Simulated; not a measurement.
**GaSi (quartet): inputs that go wrong at distance Si1–Ga2 = 2.987 Å**

2 inputs are run for GaSi (quartet) as typed; the log has to tell whether the result can be used and what must change.

Program: an electronic-structure code, Gaussian basis. Level of theory: the settings change from run to run. These are calculated values, not measurements.

23 further runs of the same task are left out: 2 for a known fault of the program, 18 that didn't finish, 3 set aside as unsound or not needed. Runs told in other sessions of the task aren't counted.

### 1 The system

The geometry derives from a PBE0/def2-TZVP stationary point (not a proven minimum). One bond is set to the value named and the two fragments are kept rigid. No spin-orbit coupling is included. The filled d shell of Ga may be among the frozen orbitals whatever the setting's name suggests.

2 atoms, charge 0, spin multiplicity 4.

Atoms are counted from 1 here; the program's logs count them from 0.

No contacts short enough for the rule that draws bonds.

Coordinates:

| atom | x (Å) | y (Å) | z (Å) |
| --- | --- | --- | --- |
| Si1 | 0.0000 | 0.0000 | 0.0000 |
| Ga2 | 0.0000 | 0.0000 | 2.9870 |

### 2 Attempt 1

in.yaml reads:

```yaml
crystal:
  periodic: [false, false, false]
  atoms:
    - {symbol: Si, position_ang: [0.000000, 0.000000, 0.000000]}
    - {symbol: Ga, position_ang: [0.000000, 0.000000, 2.987000]}
basis:
  gaussian: {orbitals: def2-mTZVP}
magnetization: {spin_polarized: false, initial_magnetization: 3}
correlation: {active_space: {ras: {orbitals: [2, 3, 34], electrons: 4, max_holes: 2, max_particles: 2}, fixed_orbitals: true}}
```

Started as:

```
dft run in.yaml --threads 1 --pin off --events-out ev --progress --plain --max-ram 2393MiB
```

What it wrote:

```text
Functional definition: HF
  name "HF"
  cite "Fock, Z. Phys. 61, 126 (1930) doi:10.1007/BF01340294"
  parent pbe
  exchange = exact_x
  correlation = 0
510 factors; integrals over basis functions are off by at most 4.1e-4 eV
mean field evaluation 1: about -60194.0809 eV, gradient 5.5e0 eV
mean field evaluation 2: about -60194.0813 eV, gradient 5.5e0 eV
mean field evaluation 4: about -60194.5489 eV, gradient 1.7e0 eV
mean field evaluation 8: about -60194.5987 eV, gradient 1.1e-2 eV
mean field -60194.59873497 eV, -2212.1107021457 hartree, gradient 2.0e-6 eV, S^2 3.750000; 0 other end points of the search recorded, 0 dependent functions left out
reference -60194.59873497 eV, -2212.1107021457 hartree; 24, 21 occupied and 34, 37 virtual orbitals, 510 factors
Error: 4 electrons in 39 orbitals form no window around the highest filled level of the reference
```

Run time: 0.7 s. Hardware: 1 thread of Arm Neoverse V1, shared host.

**Diagnosis.** The run stopped with an error. The electron count of the restricted space is wrong. To mend it, count the correlated electrons again.

### 3 Attempt 2

in.yaml reads:

```yaml
crystal:
  periodic: [false, false, false]
  atoms:
    - {symbol: Si, position_ang: [0.000000, 0.000000, 0.000000]}
    - {symbol: Ga, position_ang: [0.000000, 0.000000, 2.987000]}
basis:
  gaussian: {orbitals: STO-3G}
magnetization: {spin_polarized: false, initial_magnetization: 3}
correlation: {method: mp2, frozen_orbitals: {Si: 0}}
scf: {lower_state_search: full}
```

Launched as before.

What it wrote:

```text
Functional definition: HF
  name "HF"
  cite "Fock, Z. Phys. 61, 126 (1930) doi:10.1007/BF01340294"
  parent pbe
  exchange = exact_x
  correlation = 0
Error: "frozen_orbitals" has no count for Ga
```

It took 0.03 s on 1 thread of Arm Neoverse V1, shared host.

What is wrong: The run was refused. The frozen-orbital counts are incomplete or too large. To mend it, leave frozen_orbitals out, or give each element a count that its core has.

### 4 How the runs ended

| attempt | level | ended | cause | time |
| --- | --- | --- | --- | --- |
| 1 | CISD/def2-mTZVP | stopped by an error | the electron count of the restricted space is wrong | 0.7 s |
| 2 | MP2 on ROHF/STO-3G | refused | the frozen-orbital counts are incomplete or too large | 0.03 s |

1 stopped by an error, 1 refused.
